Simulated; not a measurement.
# BrCl+ (quartet): PBE, BLYP, r2SCAN, B97M-V, PBE0, B3LYP, wB97M-V, B2PLYP over vertical gaps between states, def2-QZVPP

How well do these functionals follow the top wave-function level for BrCl+ (quartet) over vertical gaps between states?

Method: def2-QZVPP, all electrons in the functionals, frozen cores in the correlation of double hybrids and RPA; program: unnamed code, Gaussian basis.

The runs, in order: PBE, BLYP, r2SCAN, B97M-V, PBE0, B3LYP, wB97M-V, B2PLYP, at charge 1, quartet; charge 1, doublet; charge 1, sextet.

6 further runs of the same task are left out: 6 set aside as unsound or not needed.

**1. The system**

The geometry is a PBE0/def2-TZVP stationary point (not a proven minimum). No spin-orbit coupling is included. The filled d shell of Br may be among the frozen orbitals whatever the setting's name suggests; the logs give the count.

2 atoms, charge 1, spin multiplicity 4.

Atoms are counted from 1 here; the program's logs count them from 0.

Bond lengths: Cl1–Br2 2.450 Å.

Coordinates:

```tsv
atom	x (Å)	y (Å)	z (Å)
Cl1	0.00000	0.00000	0.00000
Br2	0.00000	0.00000	2.44960
```

No dispersion term is added; B97M-V, wB97M-V hold VV10 nonlocal correlation. B3LYP takes the VWN-RPA correlation.

The geometry shown and the zero of energy belong to the point charge 1, quartet. The yardstick, RCCSD(T), and other wave-function levels (R restricted, U unrestricted, valence and pair active spaces) come from earlier runs.

**2. PBE, charge 1, quartet**

The input, in.yaml:

```yaml
crystal:
  periodic: [false, false, false]
  atoms:
    - {symbol: Cl, position_ang: [0.000000, 0.000000, 0.000000]}
    - {symbol: Br, position_ang: [0.000000, 0.000000, 2.449600]}
basis:
  gaussian: {orbitals: "def2-QZVPP.json"}
total_charge: 1
magnetization: {spin_polarized: true, initial_magnetization: 3}
hamiltonian: {xc: {name: PBE}}
output: {orbitals: {seedname: orbitals}}
```

Launch:

```
dft run in.yaml --threads 1 --pin off --events-out ev --progress --plain --max-ram 2393MiB
```

Log:

```text
Functional definition: PBE
  name "PBE"
  cite "Perdew, Burke & Ernzerhof, Phys. Rev. Lett. 77, 3865 (1996) doi:10.1103/PhysRevLett.77.3865"
  parent pbe
  parameter kappa = 0.804
  parameter beta = 0.06672455060314922
  exchange = pbe_x(kappa = kappa, mu = beta*pi^2/3)
  correlation = pbe_c(beta = beta)
803 factors; their error is unknown
mean field evaluation 1: about -82536.5947 eV, gradient 3.2e1 eV
mean field evaluation 2: about -82497.1656 eV, gradient 8.3e1 eV
mean field evaluation 4: about -82541.1948 eV, gradient 1.5e1 eV
mean field evaluation 8: about -82542.9178 eV, gradient 1.4e0 eV
mean field evaluation 16: about -82542.9212 eV, gradient 1.1e-3 eV
mean field evaluation 32: about -82541.5120 eV, gradient 6.9e0 eV
mean field -82542.92115763 eV, -3033.3964029414 hartree, gradient 1.7e-5 eV, S^2 3.752944; 5 other end points of the search recorded, 0 dependent functions left out
reference -82542.92118943 eV, -3033.3964041100 hartree; 27, 24 occupied and 132, 135 virtual orbitals, 803 factors
Total energy: -82542.92118943 eV, -3033.3964041100 hartree
```

Run time: 8.5 s. Hardware: 1 thread of Arm Neoverse V2, shared host; peak memory 0.28 GiB.

From the report: ⟨S²⟩ of the determinant 3.753 (pure quartet: 3.75).

**3. PBE, charge 1, doublet**

in.yaml, as its differences from that of step 2:

```diff
@@ -8,3 +8,3 @@
 total_charge: 1
-magnetization: {spin_polarized: true, initial_magnetization: 3}
+magnetization: {spin_polarized: true, initial_magnetization: 1}
 hamiltonian: {xc: {name: PBE}}
```

Same command.

Log, shortened:

```text
Functional definition: PBE
  name "PBE"
  cite "Perdew, Burke & Ernzerhof, Phys. Rev. Lett. 77, 3865 (1996) doi:10.1103/PhysRevLett.77.3865"
  parent pbe
[...]
803 factors; their error is unknown
[...]
mean field -82543.69418136 eV, -3033.4248110394 hartree, gradient 1.0e-5 eV, S^2 0.751833; 7 other end points of the search recorded, 0 dependent functions left out
reference -82543.69421310 eV, -3033.4248122058 hartree; 26, 25 occupied and 133, 134 virtual orbitals, 803 factors
Total energy: -82543.69421310 eV, -3033.4248122058 hartree
```

Run time: 15 s. Hardware: 1 thread of Arm Neoverse V2, shared host; peak memory 0.29 GiB.

From the report: ⟨S²⟩ of the determinant 0.752 (pure doublet: 0.75).

From charge 1, quartet: -74.6 kJ/mol.

**4. PBE, charge 1, sextet**

in.yaml, as its differences from that of step 3:

```diff
@@ -8,3 +8,3 @@
 total_charge: 1
-magnetization: {spin_polarized: true, initial_magnetization: 1}
+magnetization: {spin_polarized: true, initial_magnetization: 5}
 hamiltonian: {xc: {name: PBE}}
```

Same command.

Log, shortened:

```text
Functional definition: PBE
  name "PBE"
  cite "Perdew, Burke & Ernzerhof, Phys. Rev. Lett. 77, 3865 (1996) doi:10.1103/PhysRevLett.77.3865"
  parent pbe
[...]
803 factors; their error is unknown
[...]
mean field -82530.51413828 eV, -3032.9404533900 hartree, gradient 9.0e-6 eV, S^2 8.754357; 14 other end points of the search recorded, 0 dependent functions left out
reference -82530.51417156 eV, -3032.9404546131 hartree; 28, 23 occupied and 131, 136 virtual orbitals, 803 factors
Total energy: -82530.51417156 eV, -3032.9404546131 hartree
```

Wall time 56 s (1 thread of Arm Neoverse V2, shared host); peak memory 0.34 GiB.

From the report: ⟨S²⟩ of the determinant 8.754 (pure sextet: 8.75).

From charge 1, quartet: +1197.1 kJ/mol.

**5. BLYP, charge 1, quartet**

in.yaml, as its differences from that of step 4:

```diff
@@ -8,4 +8,3 @@
 total_charge: 1
-magnetization: {spin_polarized: true, initial_magnetization: 5}
-hamiltonian: {xc: {name: PBE}}
-output: {orbitals: {seedname: orbitals}}
+magnetization: {spin_polarized: true, initial_magnetization: 3}
+hamiltonian: {xc: {name: BLYP}}
```

Same command.

Log:

```text
Functional definition: BLYP
  name "BLYP"
  cite "Becke, Phys. Rev. A 38, 3098 (1988) doi:10.1103/PhysRevA.38.3098"
  cite "Lee, Yang & Parr, Phys. Rev. B 37, 785 (1988) doi:10.1103/PhysRevB.37.785"
  parameter beta = 0.0042
  parameter a = 0.04918
  parameter b = 0.132
  parameter c = 0.2533
  parameter d = 0.349
  exchange = b88_x(beta = beta)
  correlation = lyp_c(a = a, b = b, c = c, d = d)
803 factors; their error is unknown
mean field evaluation 1: about -82552.8623 eV, gradient 3.3e1 eV
mean field evaluation 2: about -82512.2462 eV, gradient 8.5e1 eV
mean field evaluation 4: about -82557.2988 eV, gradient 1.7e1 eV
mean field evaluation 8: about -82559.5197 eV, gradient 2.3e0 eV
mean field evaluation 16: about -82559.5444 eV, gradient 6.8e-4 eV
mean field evaluation 32: about -82559.5444 eV, gradient 1.0e-5 eV
mean field -82559.54443638 eV, -3034.0072971680 hartree, gradient 4.3e-6 eV, S^2 3.752992; 5 other end points of the search recorded, 0 dependent functions left out
reference -82559.54469824 eV, -3034.0073067911 hartree; 27, 24 occupied and 132, 135 virtual orbitals, 803 factors
Total energy: -82559.54469824 eV, -3034.0073067911 hartree
```

Run time: 9.5 s. Hardware: 1 thread of Arm Neoverse V2, shared host; peak memory 0.28 GiB.

From the report: ⟨S²⟩ of the determinant 3.753 (pure quartet: 3.75).

**6. BLYP, charge 1, doublet**

in.yaml, as its differences from that of step 5:

```diff
@@ -8,3 +8,3 @@
 total_charge: 1
-magnetization: {spin_polarized: true, initial_magnetization: 3}
+magnetization: {spin_polarized: true, initial_magnetization: 1}
 hamiltonian: {xc: {name: BLYP}}
```

Same command.

Log, shortened:

```text
Functional definition: BLYP
  name "BLYP"
  cite "Becke, Phys. Rev. A 38, 3098 (1988) doi:10.1103/PhysRevA.38.3098"
  cite "Lee, Yang & Parr, Phys. Rev. B 37, 785 (1988) doi:10.1103/PhysRevB.37.785"
[...]
803 factors; their error is unknown
[...]
mean field -82560.35297635 eV, -3034.0370104635 hartree, gradient 2.8e-5 eV, S^2 0.751638; 9 other end points of the search recorded, 0 dependent functions left out
reference -82560.35323789 eV, -3034.0370200749 hartree; 26, 25 occupied and 133, 134 virtual orbitals, 803 factors
Total energy: -82560.35323789 eV, -3034.0370200749 hartree
```

Wall time 15 s (1 thread of Arm Neoverse V2, shared host); peak memory 0.29 GiB.

From the report: ⟨S²⟩ of the determinant 0.752 (pure doublet: 0.75).

From charge 1, quartet: -78.0 kJ/mol.

**7. BLYP, charge 1, sextet**

in.yaml, as its differences from that of step 6:

```diff
@@ -8,3 +8,3 @@
 total_charge: 1
-magnetization: {spin_polarized: true, initial_magnetization: 1}
+magnetization: {spin_polarized: true, initial_magnetization: 5}
 hamiltonian: {xc: {name: BLYP}}
```

Launched as before.

Log, shortened:

```text
Functional definition: BLYP
  name "BLYP"
  cite "Becke, Phys. Rev. A 38, 3098 (1988) doi:10.1103/PhysRevA.38.3098"
  cite "Lee, Yang & Parr, Phys. Rev. B 37, 785 (1988) doi:10.1103/PhysRevB.37.785"
[...]
803 factors; their error is unknown
[...]
mean field -82546.97170030 eV, -3033.5452576390 hartree, gradient 3.4e-6 eV, S^2 8.752752; 12 other end points of the search recorded, 0 dependent functions left out
reference -82546.97196091 eV, -3033.5452672162 hartree; 28, 23 occupied and 131, 136 virtual orbitals, 803 factors
Total energy: -82546.97196091 eV, -3033.5452672162 hartree
```

Run time: 26 s. Hardware: 1 thread of Arm Neoverse V2, shared host; peak memory 0.34 GiB.

From the report: ⟨S²⟩ of the determinant 8.753 (pure sextet: 8.75).

From charge 1, quartet: +1213.1 kJ/mol.

**8. r2SCAN, charge 1, quartet**

in.yaml, as its differences from that of step 7:

```diff
@@ -8,3 +8,3 @@
 total_charge: 1
-magnetization: {spin_polarized: true, initial_magnetization: 5}
-hamiltonian: {xc: {name: BLYP}}
+magnetization: {spin_polarized: true, initial_magnetization: 3}
+hamiltonian: {xc: {name: r2SCAN}}
```

Same command.

Log, shortened:

```text
Functional definition: r2SCAN
  name "r2SCAN"
  cite "Furness, Kaplan, Ning, Perdew & Sun, J. Phys. Chem. Lett. 11, 8208 (2020) doi:10.1021/acs.jpclett.0c02405"
  cite "Furness, Kaplan, Ning, Perdew & Sun, J. Phys. Chem. Lett. 11, 9248 (2020) doi:10.1021/acs.jpclett.0c03077"
  parent r2scan
[...]
803 factors; their error is unknown
[...]
mean field -82556.84806510 eV, -3033.9082073508 hartree, gradient 1.5e-5 eV, S^2 3.757425; 7 other end points of the search recorded, 0 dependent functions left out
reference -82556.84807703 eV, -3033.9082077894 hartree; 27, 24 occupied and 132, 135 virtual orbitals, 803 factors
Total energy: -82556.84807703 eV, -3033.9082077894 hartree
```

It took 31 s on 1 thread of Arm Neoverse V2, shared host; peak memory 0.34 GiB.

From the report: ⟨S²⟩ of the determinant 3.757 (pure quartet: 3.75).

**9. r2SCAN, charge 1, doublet**

in.yaml, as its differences from that of step 8:

```diff
@@ -8,3 +8,3 @@
 total_charge: 1
-magnetization: {spin_polarized: true, initial_magnetization: 3}
+magnetization: {spin_polarized: true, initial_magnetization: 1}
 hamiltonian: {xc: {name: r2SCAN}}
```

Same command.

Log, shortened:

```text
Functional definition: r2SCAN
  name "r2SCAN"
  cite "Furness, Kaplan, Ning, Perdew & Sun, J. Phys. Chem. Lett. 11, 8208 (2020) doi:10.1021/acs.jpclett.0c02405"
  cite "Furness, Kaplan, Ning, Perdew & Sun, J. Phys. Chem. Lett. 11, 9248 (2020) doi:10.1021/acs.jpclett.0c03077"
  parent r2scan
[...]
803 factors; their error is unknown
[...]
mean field -82557.50854840 eV, -3033.9324796646 hartree, gradient 4.4e-6 eV, S^2 0.753666; 8 other end points of the search recorded, 0 dependent functions left out
reference -82557.50856012 eV, -3033.9324800951 hartree; 26, 25 occupied and 133, 134 virtual orbitals, 803 factors
Total energy: -82557.50856012 eV, -3033.9324800951 hartree
```

Run time: 38 s. Hardware: 1 thread of Arm Neoverse V2, shared host; peak memory 0.36 GiB.

From the report: ⟨S²⟩ of the determinant 0.754 (pure doublet: 0.75).

From charge 1, quartet: -63.7 kJ/mol.

**10. r2SCAN, charge 1, sextet**

in.yaml, as its differences from that of step 9:

```diff
@@ -8,3 +8,3 @@
 total_charge: 1
-magnetization: {spin_polarized: true, initial_magnetization: 1}
+magnetization: {spin_polarized: true, initial_magnetization: 5}
 hamiltonian: {xc: {name: r2SCAN}}
```

Launched as before.

Log, shortened:

```text
Functional definition: r2SCAN
  name "r2SCAN"
  cite "Furness, Kaplan, Ning, Perdew & Sun, J. Phys. Chem. Lett. 11, 8208 (2020) doi:10.1021/acs.jpclett.0c02405"
  cite "Furness, Kaplan, Ning, Perdew & Sun, J. Phys. Chem. Lett. 11, 9248 (2020) doi:10.1021/acs.jpclett.0c03077"
  parent r2scan
[...]
803 factors; their error is unknown
[...]
mean field -82544.37150632 eV, -3033.4497022728 hartree, gradient 9.4e-6 eV, S^2 8.759882; 13 other end points of the search recorded, 0 dependent functions left out
reference -82544.37151839 eV, -3033.4497027162 hartree; 28, 23 occupied and 131, 136 virtual orbitals, 803 factors
Total energy: -82544.37151839 eV, -3033.4497027162 hartree
```

Wall time 82 s (1 thread of Arm Neoverse V2, shared host); peak memory 0.35 GiB.

From the report: ⟨S²⟩ of the determinant 8.760 (pure sextet: 8.75).

From charge 1, quartet: +1203.8 kJ/mol.

**11. B97M-V, charge 1, quartet**

in.yaml, as its differences from that of step 10:

```diff
@@ -8,3 +8,3 @@
 total_charge: 1
-magnetization: {spin_polarized: true, initial_magnetization: 5}
-hamiltonian: {xc: {name: r2SCAN}}
+magnetization: {spin_polarized: true, initial_magnetization: 3}
+hamiltonian: {xc: {name: B97M-V}}
```

Launched as before.

Log, shortened:

```text
Functional definition: B97M-V
  name "B97M-V"
  cite "Mardirossian & Head-Gordon, J. Chem. Phys. 142, 074111 (2015) doi:10.1063/1.4907719"
  cite "Becke, J. Chem. Phys. 107, 8554 (1997) doi:10.1063/1.475007"
  cite "Vydrov & Van Voorhis, J. Chem. Phys. 133, 244103 (2010) doi:10.1063/1.3521275"
  # Of w^i u^j: cxij and so on, Table III.
[...]
  gx(w, u) = cx00 + cx01*u + cx02*u^2 + (cx10 + cx11*u)*w
  gss(w, u) = css00 + css02*u^2 + css10*w + (css32*w^3 + css42*w^4)*u^2
  gos(w, u) = cos00 + cos01*u + cos03*u^3 + cos10*w + cos32*w^3*u^2
[...]
      + integral(e_c_pw_mod_opposite_spin*gos(b97_w_opposite, b97_u_opposite)) + vv10(b, c)
803 factors; their error is unknown
[...]
mean field -82541.94702515 eV, -3033.3606042329 hartree, gradient 9.8e-6 eV, S^2 3.757210; 9 other end points of the search recorded, 0 dependent functions left out
reference -82541.94707202 eV, -3033.3606059554 hartree; 27, 24 occupied and 132, 135 virtual orbitals, 803 factors
Total energy: -82541.94707202 eV, -3033.3606059554 hartree
```

It took 77 s on 1 thread of Arm Neoverse V2, shared host; peak memory 0.41 GiB.

From the report: ⟨S²⟩ of the determinant 3.757 (pure quartet: 3.75).

**12. B97M-V, charge 1, doublet**

in.yaml, as its differences from that of step 11:

```diff
@@ -8,3 +8,3 @@
 total_charge: 1
-magnetization: {spin_polarized: true, initial_magnetization: 3}
+magnetization: {spin_polarized: true, initial_magnetization: 1}
 hamiltonian: {xc: {name: B97M-V}}
```

Same command.

Log, shortened:

```text
Functional definition: B97M-V
  name "B97M-V"
  cite "Mardirossian & Head-Gordon, J. Chem. Phys. 142, 074111 (2015) doi:10.1063/1.4907719"
  cite "Becke, J. Chem. Phys. 107, 8554 (1997) doi:10.1063/1.475007"
  cite "Vydrov & Van Voorhis, J. Chem. Phys. 133, 244103 (2010) doi:10.1063/1.3521275"
  # Of w^i u^j: cxij and so on, Table III.
[...]
  gx(w, u) = cx00 + cx01*u + cx02*u^2 + (cx10 + cx11*u)*w
  gss(w, u) = css00 + css02*u^2 + css10*w + (css32*w^3 + css42*w^4)*u^2
  gos(w, u) = cos00 + cos01*u + cos03*u^3 + cos10*w + cos32*w^3*u^2
[...]
      + integral(e_c_pw_mod_opposite_spin*gos(b97_w_opposite, b97_u_opposite)) + vv10(b, c)
803 factors; their error is unknown
[...]
mean field -82542.75500983 eV, -3033.3902971226 hartree, gradient 1.7e-5 eV, S^2 0.754052; 12 other end points of the search recorded, 0 dependent functions left out
reference -82542.75505628 eV, -3033.3902988295 hartree; 26, 25 occupied and 133, 134 virtual orbitals, 803 factors
Total energy: -82542.75505628 eV, -3033.3902988295 hartree
```

Wall time 47 s (1 thread of Arm Neoverse V2, shared host); peak memory 0.38 GiB.

From the report: ⟨S²⟩ of the determinant 0.754 (pure doublet: 0.75).

From charge 1, quartet: -78.0 kJ/mol.

**13. B97M-V, charge 1, sextet**

in.yaml, as its differences from that of step 12:

```diff
@@ -8,3 +8,3 @@
 total_charge: 1
-magnetization: {spin_polarized: true, initial_magnetization: 1}
+magnetization: {spin_polarized: true, initial_magnetization: 5}
 hamiltonian: {xc: {name: B97M-V}}
```

Same command.

Log, shortened:

```text
Functional definition: B97M-V
  name "B97M-V"
  cite "Mardirossian & Head-Gordon, J. Chem. Phys. 142, 074111 (2015) doi:10.1063/1.4907719"
  cite "Becke, J. Chem. Phys. 107, 8554 (1997) doi:10.1063/1.475007"
  cite "Vydrov & Van Voorhis, J. Chem. Phys. 133, 244103 (2010) doi:10.1063/1.3521275"
  # Of w^i u^j: cxij and so on, Table III.
[...]
  gx(w, u) = cx00 + cx01*u + cx02*u^2 + (cx10 + cx11*u)*w
  gss(w, u) = css00 + css02*u^2 + css10*w + (css32*w^3 + css42*w^4)*u^2
  gos(w, u) = cos00 + cos01*u + cos03*u^3 + cos10*w + cos32*w^3*u^2
[...]
      + integral(e_c_pw_mod_opposite_spin*gos(b97_w_opposite, b97_u_opposite)) + vv10(b, c)
803 factors; their error is unknown
[...]
mean field -82529.44418147 eV, -3032.9011332026 hartree, gradient 4.2e-6 eV, S^2 8.757073; 11 other end points of the search recorded, 0 dependent functions left out
reference -82529.44422709 eV, -3032.9011348792 hartree; 28, 23 occupied and 131, 136 virtual orbitals, 803 factors
Total energy: -82529.44422709 eV, -3032.9011348792 hartree
```

It took 87 s on 1 thread of Arm Neoverse V2, shared host; peak memory 0.42 GiB.

From the report: ⟨S²⟩ of the determinant 8.757 (pure sextet: 8.75).

From charge 1, quartet: +1206.3 kJ/mol.

**14. PBE0, charge 1, quartet**

in.yaml, as its differences from that of step 13:

```diff
@@ -8,3 +8,4 @@
 total_charge: 1
-magnetization: {spin_polarized: true, initial_magnetization: 5}
-hamiltonian: {xc: {name: B97M-V}}
+magnetization: {spin_polarized: true, initial_magnetization: 3}
+hamiltonian: {xc: {name: PBE0}}
+output: {orbitals: {seedname: orbitals}}
```

Same command.

Log:

```text
Functional definition: PBE0
  name "PBE0"
  cite "Adamo & Barone, J. Chem. Phys. 110, 6158 (1999) doi:10.1063/1.478522"
  cite "Perdew, Burke & Ernzerhof, Phys. Rev. Lett. 77, 3865 (1996) doi:10.1103/PhysRevLett.77.3865"
  parent pbe
  parameter a = 0.25
  parameter kappa = 0.804
  parameter beta = 0.06672455060314922
  exchange = (1 - a)*pbe_x(kappa = kappa, mu = beta*pi^2/3) + a*exact_x
  correlation = pbe_c(beta = beta)
917 factors; their error is unknown
mean field evaluation 1: about -82541.0788 eV, gradient 2.6e1 eV
mean field evaluation 2: about -82517.8610 eV, gradient 6.3e1 eV
mean field evaluation 4: about -82545.3475 eV, gradient 3.4e0 eV
mean field evaluation 8: about -82545.3774 eV, gradient 4.3e-2 eV
mean field evaluation 16: about -82545.5719 eV, gradient 6.4e-4 eV
mean field evaluation 32: about -82544.8159 eV, gradient 5.2e0 eV
mean field -82545.61117550 eV, -3033.4952592749 hartree, gradient 1.4e-5 eV, S^2 3.758223; 4 other end points of the search recorded, 0 dependent functions left out
reference -82545.61119961 eV, -3033.4952601609 hartree; 27, 24 occupied and 132, 135 virtual orbitals, 917 factors
Total energy: -82545.61119961 eV, -3033.4952601609 hartree
```

Wall time 11 s (1 thread of Arm Neoverse V2, shared host); peak memory 0.36 GiB.

From the report: ⟨S²⟩ of the determinant 3.758 (pure quartet: 3.75).

**15. PBE0, charge 1, doublet**

in.yaml, as its differences from that of step 14:

```diff
@@ -8,3 +8,3 @@
 total_charge: 1
-magnetization: {spin_polarized: true, initial_magnetization: 3}
+magnetization: {spin_polarized: true, initial_magnetization: 1}
 hamiltonian: {xc: {name: PBE0}}
```

The command is unchanged.

Log:

```text
Functional definition: PBE0
  name "PBE0"
  cite "Adamo & Barone, J. Chem. Phys. 110, 6158 (1999) doi:10.1063/1.478522"
  cite "Perdew, Burke & Ernzerhof, Phys. Rev. Lett. 77, 3865 (1996) doi:10.1103/PhysRevLett.77.3865"
  parent pbe
  parameter a = 0.25
  parameter kappa = 0.804
  parameter beta = 0.06672455060314922
  exchange = (1 - a)*pbe_x(kappa = kappa, mu = beta*pi^2/3) + a*exact_x
  correlation = pbe_c(beta = beta)
917 factors; their error is unknown
mean field evaluation 1: about -82543.4602 eV, gradient 2.2e1 eV
mean field evaluation 2: about -82527.1391 eV, gradient 5.3e1 eV
mean field evaluation 4: about -82546.1937 eV, gradient 2.2e0 eV
mean field evaluation 8: about -82546.2046 eV, gradient 1.3e-1 eV
mean field evaluation 16: about -82546.3987 eV, gradient 2.2e-3 eV
mean field evaluation 32: about -82546.1770 eV, gradient 1.8e0 eV
mean field -82546.39871863 eV, -3033.5242009511 hartree, gradient 2.1e-5 eV, S^2 0.755343; 4 other end points of the search recorded, 0 dependent functions left out
reference -82546.39874253 eV, -3033.5242018294 hartree; 26, 25 occupied and 133, 134 virtual orbitals, 917 factors
Total energy: -82546.39874253 eV, -3033.5242018294 hartree
```

Wall time 12 s (1 thread of Arm Neoverse V2, shared host); peak memory 0.38 GiB.

From the report: ⟨S²⟩ of the determinant 0.755 (pure doublet: 0.75).

From charge 1, quartet: -76.0 kJ/mol.

**16. PBE0, charge 1, sextet**

in.yaml, as its differences from that of step 15:

```diff
@@ -8,3 +8,3 @@
 total_charge: 1
-magnetization: {spin_polarized: true, initial_magnetization: 1}
+magnetization: {spin_polarized: true, initial_magnetization: 5}
 hamiltonian: {xc: {name: PBE0}}
```

Same command.

Log, shortened:

```text
Functional definition: PBE0
  name "PBE0"
  cite "Adamo & Barone, J. Chem. Phys. 110, 6158 (1999) doi:10.1063/1.478522"
  cite "Perdew, Burke & Ernzerhof, Phys. Rev. Lett. 77, 3865 (1996) doi:10.1103/PhysRevLett.77.3865"
  parent pbe
[...]
917 factors; their error is unknown
[...]
mean field -82533.33426428 eV, -3033.0440911090 hartree, gradient 9.2e-6 eV, S^2 8.757217; 8 other end points of the search recorded, 0 dependent functions left out
reference -82533.33428929 eV, -3033.0440920281 hartree; 28, 23 occupied and 131, 136 virtual orbitals, 917 factors
Total energy: -82533.33428929 eV, -3033.0440920281 hartree
```

It took 42 s on 1 thread of Arm Neoverse V2, shared host; peak memory 0.52 GiB.

From the report: ⟨S²⟩ of the determinant 8.757 (pure sextet: 8.75).

From charge 1, quartet: +1184.5 kJ/mol.

(Continued in part 2 of 2.)
